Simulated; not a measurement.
# Al2O3: freezing in a mode

Aim: for Al2O3, freeze in mode 4 at growing amplitude.

Method: DFT LDA, scalar-relativistic, plane waves, PAW.

1 further run of the same task is left out (set aside as unsound or not needed).

**1. The starting structure**

Symmetry: R3m, No. 160, trigonal system. The conventional cell has a = 2.988 Å, b = 2.988 Å, c = 17.154 Å, α = 90.00°, β = 90.00°, γ = 120.00°. Around Al (site symmetry 3m) lie 6 O at 1.95 to 1.97 Å. Al (site symmetry 3m) is surrounded by 5 O at 1.73 to 1.94 Å. O (site symmetry 3m) is surrounded by 3 Al at 1.73 Å. O (site symmetry 3m) has 4 Al at 1.91 to 1.97 Å as nearest neighbours. O (site symmetry 3m) is surrounded by 4 Al at 1.94 to 1.95 Å.

As a file:

```
CELL_PARAMETERS angstrom
1.49411 0.86262 5.71797
-1.49411 0.86262 5.71797
0.00000 -1.72524 5.71797
ATOMIC_POSITIONS crystal
Al 0.80702 0.80702 0.80702
Al 0.30666 0.30666 0.30666
O 0.97186 0.97186 0.97186
O 0.41789 0.41789 0.41789
O 0.19357 0.19357 0.19357
```

It goes back to an entry of the Materials Project, which need not be the stable form.

It is the result of an earlier relaxation at this level (volume 8.84 Å³/atom; gap on the mesh: 4.36 eV).

**2. The reference cell**

Reference values: F = -2699.3502 eV; pressure -0.01 GPa; largest force 0.000 eV/Å; gap on the mesh 4.36 eV. It was computed beforehand with the settings of the runs below.

**3. The scan: freezing in a mode**

Mode 4 of the phonon run on this cell, counted from the lowest, is frozen in: each atom moves by x times its row below, so x is the largest displacement.

```
atom     ux      uy     uz
 Al1  0.000   1.000  0.000
 Al2  0.000  -0.901  0.000
  O3  0.000  -0.846  0.000
  O4  0.000   0.281  0.000
  O5  0.000   0.398  0.000
```

**4. x = -0.300 Å**

Contents of input.yaml:

```yaml
crystal:
  lattice:
    - [1.4941055293, 0.8626222295, 5.7179742698]
    - [-1.4941055293, 0.8626222295, 5.7179742698]
    - [0.0, -1.7252444591, 5.7179742698]
  atoms:
    - { symbol: Al, position: [0.7490584896, 0.7490584896, 0.9229468904] }
    - { symbol: Al, position: [0.3588918671, 0.3588918671, 0.2021915841] }
    - { symbol: O, position: [1.0209031504, 1.0209031504, 0.8737784396] }
    - { symbol: O, position: [0.4015928611, 0.4015928611, 0.4504879151] }
    - { symbol: O, position: [0.1704855487, 0.1704855487, 0.2397282774] }
basis:
  ecutwfc: 420
kpoints:
  mp_grid: { grid: [12, 12, 12] }
hamiltonian:
  xc: lda
scf:
  occupations: { method: gaussian, width: 0.05 }
output:
  forces: true
  stress: true
  eigenvalues: true
```

Run with:

```bash
dft run input.yaml --threads 2 --pin off --max-ram 5120MiB --backend cpu --events-out ev --progress --plain --runs-dir out
```

Output (excerpt; [...] marks lines left out):

```text
Warning: RAYON_NUM_THREADS=2 ignored (pool sized by the plan → 2); use --threads N
[...]
Pseudopotentials: kind: paw
Pseudopotential: Al, paw, valence charge 3, recommended cutoff 420 eV (normal), Al.paw
Pseudopotential: O, paw, valence charge 6, recommended cutoff 420 eV (normal), O.paw
Functional definition: SPW92
[...]
Crystal: 5 atoms, lattice volume = 44.218 Å³
Basis set: ecut = 420 eV, 817 PW (Γ), FFT grids on a1−a3, a2−a3, a3
Bands: 17, of which v1, the nominal top of the filled ones, is band 12 counted from 1 (11 counted from 0)
Symmetry: 2 space group operations
Space group: Cm (ITA 8), of the structure as read, at distance tolerance 3.5e-5 Å
k-points: 476 of 1728 (time reversal used)
[...]
SCF iter   1: F=—  HF=-2698.760847 eV  |F-HF|=—  |Δ(HF+E_count)|=         —  Δρ=1.52e-2  dr2=9.28e-2  ethr=1.77e-3  ⟨swp⟩=5.8  Hψ=46373  notcnv=0
[...]
SCF iter   6: F=-2698.732416 eV  HF=-2698.732416 eV  |F-HF|=6.05e-9  |Δ(HF+E_count)|=   4.56e-9  Δρ=5.04e-6  dr2=7.70e-9  ethr=2.38e-10  ⟨swp⟩=2.1  Hψ=27677  notcnv=0
[...]
SCF converged after 6 iterations
Free energy (F): -2698.732416 eV
[...]
E sigma→0 (E₀):  -2698.732416 eV
Fermi energy:    9.892093 eV
[...]
--- Forces (eV/Å), atoms counted from 1 ---
  atom   1  Al     0.00000000     1.81706666     0.25718738
  atom   2  Al    -0.00000000    -1.33544612     0.05885096
  atom   3  O     -0.00000000    -1.16092500     0.07118878
  atom   4  O     -0.00000000    -0.12378899    -0.40715332
  atom   5  O      0.00000000     0.80307083     0.01987766
[...]
--- Stress (GPa, compression-positive) ---
       -4.199814      -0.000000       0.000000
       -0.000000       7.598886       2.007180
        0.000000       2.007179       7.625855
  P = ⅓ Tr σ = 3.6750 GPa (36.750 kbar)
--- Band table (eV; the first three rows and the last of 476) ---
  k-point 0: bands = ["-12.0105", "-10.1083", "-8.9476", "2.7067", "3.1165", "3.7346", "3.8833", "5.6446", "5.8165", "6.7925", "6.8292", "7.9103", "11.8739", "15.1804", "15.4374", "19.8535"]
[...]
```

It took 27 s on 2 threads of Intel Xeon at 2.50GHz (Skylake/Cascade Lake), shared host; peak memory 0.62 GiB.

**5. Point x = 0.225 Å**

Contents of input.yaml:

```yaml
crystal:
  lattice:
    - [1.4941055293, 0.8626222295, 5.7179742698]
    - [-1.4941055293, 0.8626222295, 5.7179742698]
    - [0.0, -1.7252444591, 5.7179742698]
  atoms:
    - { symbol: Al, position: [0.8504933901, 0.8504933901, 0.7200770895] }
    - { symbol: Al, position: [0.2674833687, 0.2674833687, 0.3850085809] }
    - { symbol: O, position: [0.9350804024, 0.9350804024, 1.0454239355] }
    - { symbol: O, position: [0.4301149759, 0.4301149759, 0.3934436854] }
    - { symbol: O, position: [0.2108771405, 0.2108771405, 0.1589450939] }
basis:
  ecutwfc: 420
kpoints:
  mp_grid: { grid: [12, 12, 12] }
hamiltonian:
  xc: lda
scf:
  occupations: { method: gaussian, width: 0.05 }
output:
  forces: true
  stress: true
  eigenvalues: true
```

Run with:

```bash
dft run input.yaml --threads 2 --pin off --max-ram 5120MiB --backend cpu --events-out ev --progress --plain --runs-dir out
```

Output (excerpt; [...] marks lines left out):

```text
[...]
SCF converged after 6 iterations
Free energy (F): -2699.056439 eV
[...]
E sigma→0 (E₀):  -2699.056439 eV
Fermi energy:    9.892706 eV
[...]
--- Forces (eV/Å), atoms counted from 1 ---
  atom   1  Al    -0.00000000    -1.19737892    -0.10461496
  atom   2  Al     0.00000000     1.09019858     0.07413852
  atom   3  O      0.00000000     0.31825767     0.02644664
  atom   4  O     -0.00000000    -0.27414628    -0.15854042
  atom   5  O      0.00000000     0.06306638     0.16252699
[...]
--- Stress (GPa, compression-positive) ---
        5.321414      -0.000000       0.000000
       -0.000000      -3.483432       2.921194
        0.000000       2.921193       3.119913
  P = ⅓ Tr σ = 1.6526 GPa (16.526 kbar)
--- Band table (eV; the first three rows and the last of 476) ---
  k-point 0: bands = ["-11.9945", "-10.1307", "-8.9643", "2.6856", "3.1574", "3.7787", "3.7958", "5.6923", "5.7517", "6.7432", "6.7739", "7.8025", "11.9829", "15.2714", "15.4814", "19.7855"]
[...]
```

Wall time 26 s (2 threads of Intel Xeon at 2.50GHz (Skylake/Cascade Lake), shared host); peak memory 0.63 GiB.

**6. Point x = -0.150 Å**

Contents of input.yaml:

```yaml
crystal:
  lattice:
    - [1.4941055293, 0.8626222295, 5.7179742698]
    - [-1.4941055293, 0.8626222295, 5.7179742698]
    - [0.0, -1.7252444591, 5.7179742698]
  atoms:
    - { symbol: Al, position: [0.7780398898, 0.7780398898, 0.8649840902] }
    - { symbol: Al, position: [0.3327751532, 0.3327751532, 0.2544250117] }
    - { symbol: O, position: [0.9963823652, 0.9963823652, 0.9228200098] }
    - { symbol: O, position: [0.4097420367, 0.4097420367, 0.4341895637] }
    - { symbol: O, position: [0.1820260035, 0.1820260035, 0.2166473679] }
basis:
  ecutwfc: 420
kpoints:
  mp_grid: { grid: [12, 12, 12] }
hamiltonian:
  xc: lda
scf:
  occupations: { method: gaussian, width: 0.05 }
output:
  forces: true
  stress: true
  eigenvalues: true
```

Run with:

```bash
dft run input.yaml --threads 2 --pin off --max-ram 5120MiB --backend cpu --events-out ev --progress --plain --runs-dir out
```

Output (excerpt; [...] marks lines left out):

```text
Warning: RAYON_NUM_THREADS=2 ignored (pool sized by the plan → 2); use --threads N
[...]
Pseudopotentials: kind: paw
Pseudopotential: Al, paw, valence charge 3, recommended cutoff 420 eV (normal), Al.paw
Pseudopotential: O, paw, valence charge 6, recommended cutoff 420 eV (normal), O.paw
Functional definition: SPW92
[...]
Crystal: 5 atoms, lattice volume = 44.218 Å³
Basis set: ecut = 420 eV, 817 PW (Γ), FFT grids on a1−a3, a2−a3, a3
Bands: 17, of which v1, the nominal top of the filled ones, is band 12 counted from 1 (11 counted from 0)
Symmetry: 2 space group operations
Space group: Cm (ITA 8), of the structure as read, at distance tolerance 3.5e-5 Å
k-points: 476 of 1728 (time reversal used)
[...]
SCF iter   1: F=—  HF=-2699.230445 eV  |F-HF|=—  |Δ(HF+E_count)|=         —  Δρ=1.53e-2  dr2=9.22e-2  ethr=1.77e-3  ⟨swp⟩=5.7  Hψ=46346  notcnv=0
[...]
SCF iter   6: F=-2699.202244 eV  HF=-2699.202244 eV  |F-HF|=4.54e-9  |Δ(HF+E_count)|=   6.42e-9  Δρ=4.86e-6  dr2=6.14e-9  ethr=2.14e-10  ⟨swp⟩=2.1  Hψ=27844  notcnv=0
[...]
SCF converged after 6 iterations
Free energy (F): -2699.202244 eV
[...]
E sigma→0 (E₀):  -2699.202244 eV
Fermi energy:    9.910869 eV
[...]
--- Forces (eV/Å), atoms counted from 1 ---
  atom   1  Al     0.00000000     0.82808909     0.02987647
  atom   2  Al    -0.00000000    -0.69581639     0.01947401
  atom   3  O     -0.00000000    -0.49952920     0.01691490
  atom   4  O      0.00000000     0.05973139    -0.09339109
  atom   5  O      0.00000000     0.30751891     0.02708284
[...]
--- Stress (GPa, compression-positive) ---
       -2.582947      -0.000000      -0.000000
       -0.000000       3.406244       0.022490
       -0.000000       0.022489       1.710311
  P = ⅓ Tr σ = 0.8445 GPa (8.445 kbar)
--- Band table (eV; the first three rows and the last of 476) ---
  k-point 0: bands = ["-11.9904", "-10.1375", "-8.9771", "2.6358", "3.1707", "3.7831", "3.8230", "5.6948", "5.7637", "6.6912", "6.7227", "7.7798", "12.0420", "15.3144", "15.5235", "19.9558"]
[...]
```

Run time: 26 s. Hardware: 2 threads of Intel Xeon at 2.50GHz (Skylake/Cascade Lake), shared host; peak memory 0.63 GiB.

**7. x = 0.075 Å**

Contents of input.yaml:

```yaml
crystal:
  lattice:
    - [1.4941055293, 0.8626222295, 5.7179742698]
    - [-1.4941055293, 0.8626222295, 5.7179742698]
    - [0.0, -1.7252444591, 5.7179742698]
  atoms:
    - { symbol: Al, position: [0.82151199, 0.82151199, 0.7780398898] }
    - { symbol: Al, position: [0.2936000825, 0.2936000825, 0.3327751532] }
    - { symbol: O, position: [0.9596011875, 0.9596011875, 0.9963823652] }
    - { symbol: O, position: [0.4219658002, 0.4219658002, 0.4097420367] }
    - { symbol: O, position: [0.1993366857, 0.1993366857, 0.1820260035] }
basis:
  ecutwfc: 420
kpoints:
  mp_grid: { grid: [12, 12, 12] }
hamiltonian:
  xc: lda
scf:
  occupations: { method: gaussian, width: 0.05 }
output:
  forces: true
  stress: true
  eigenvalues: true
```

Run with:

```bash
dft run input.yaml --threads 2 --pin off --max-ram 5120MiB --backend cpu --events-out ev --progress --plain --runs-dir out
```

Output (excerpt; [...] marks lines left out):

```text
Warning: RAYON_NUM_THREADS=2 ignored (pool sized by the plan → 2); use --threads N
[...]
Pseudopotentials: kind: paw
Pseudopotential: Al, paw, valence charge 3, recommended cutoff 420 eV (normal), Al.paw
Pseudopotential: O, paw, valence charge 6, recommended cutoff 420 eV (normal), O.paw
Functional definition: SPW92
[...]
Crystal: 5 atoms, lattice volume = 44.218 Å³
Basis set: ecut = 420 eV, 817 PW (Γ), FFT grids on a1−a3, a2−a3, a3
Bands: 17, of which v1, the nominal top of the filled ones, is band 12 counted from 1 (11 counted from 0)
Symmetry: 2 space group operations
Space group: Cm (ITA 8), of the structure as read, at distance tolerance 3.5e-5 Å
k-points: 476 of 1728 (time reversal used)
[...]
SCF iter   1: F=—  HF=-2699.343955 eV  |F-HF|=—  |Δ(HF+E_count)|=         —  Δρ=1.53e-2  dr2=9.22e-2  ethr=1.77e-3  ⟨swp⟩=5.8  Hψ=46609  notcnv=0
[...]
SCF iter   6: F=-2699.315777 eV  HF=-2699.315777 eV  |F-HF|=4.88e-9  |Δ(HF+E_count)|=   8.01e-9  Δρ=5.27e-6  dr2=6.84e-9  ethr=2.43e-10  ⟨swp⟩=2.1  Hψ=27573  notcnv=0
[...]
SCF converged after 6 iterations
Free energy (F): -2699.315777 eV
[...]
E sigma→0 (E₀):  -2699.315777 eV
Fermi energy:    9.917245 eV
[...]
--- Forces (eV/Å), atoms counted from 1 ---
  atom   1  Al    -0.00000000    -0.39213133    -0.00453925
  atom   2  Al     0.00000000     0.36059372     0.00706178
  atom   3  O      0.00000000     0.16985490     0.00367281
  atom   4  O      0.00000000    -0.07853774    -0.02029687
  atom   5  O     -0.00000000    -0.05977048     0.01406119
[...]
--- Stress (GPa, compression-positive) ---
        1.614813      -0.000000       0.000000
       -0.000000      -1.421329       0.628310
        0.000000       0.628309       0.361812
  P = ⅓ Tr σ = 0.1851 GPa (1.851 kbar)
--- Band table (eV; the first three rows and the last of 476) ---
  k-point 0: bands = ["-11.9860", "-10.1446", "-8.9850", "2.6141", "3.1835", "3.8001", "3.8074", "5.7197", "5.7441", "6.6681", "6.6843", "7.7492", "12.0853", "15.3443", "15.5534", "19.9969"]
[...]
```

It took 27 s on 2 threads of Intel Xeon at 2.50GHz (Skylake/Cascade Lake), shared host; peak memory 0.63 GiB.

(Continued in part 2 of 2.)
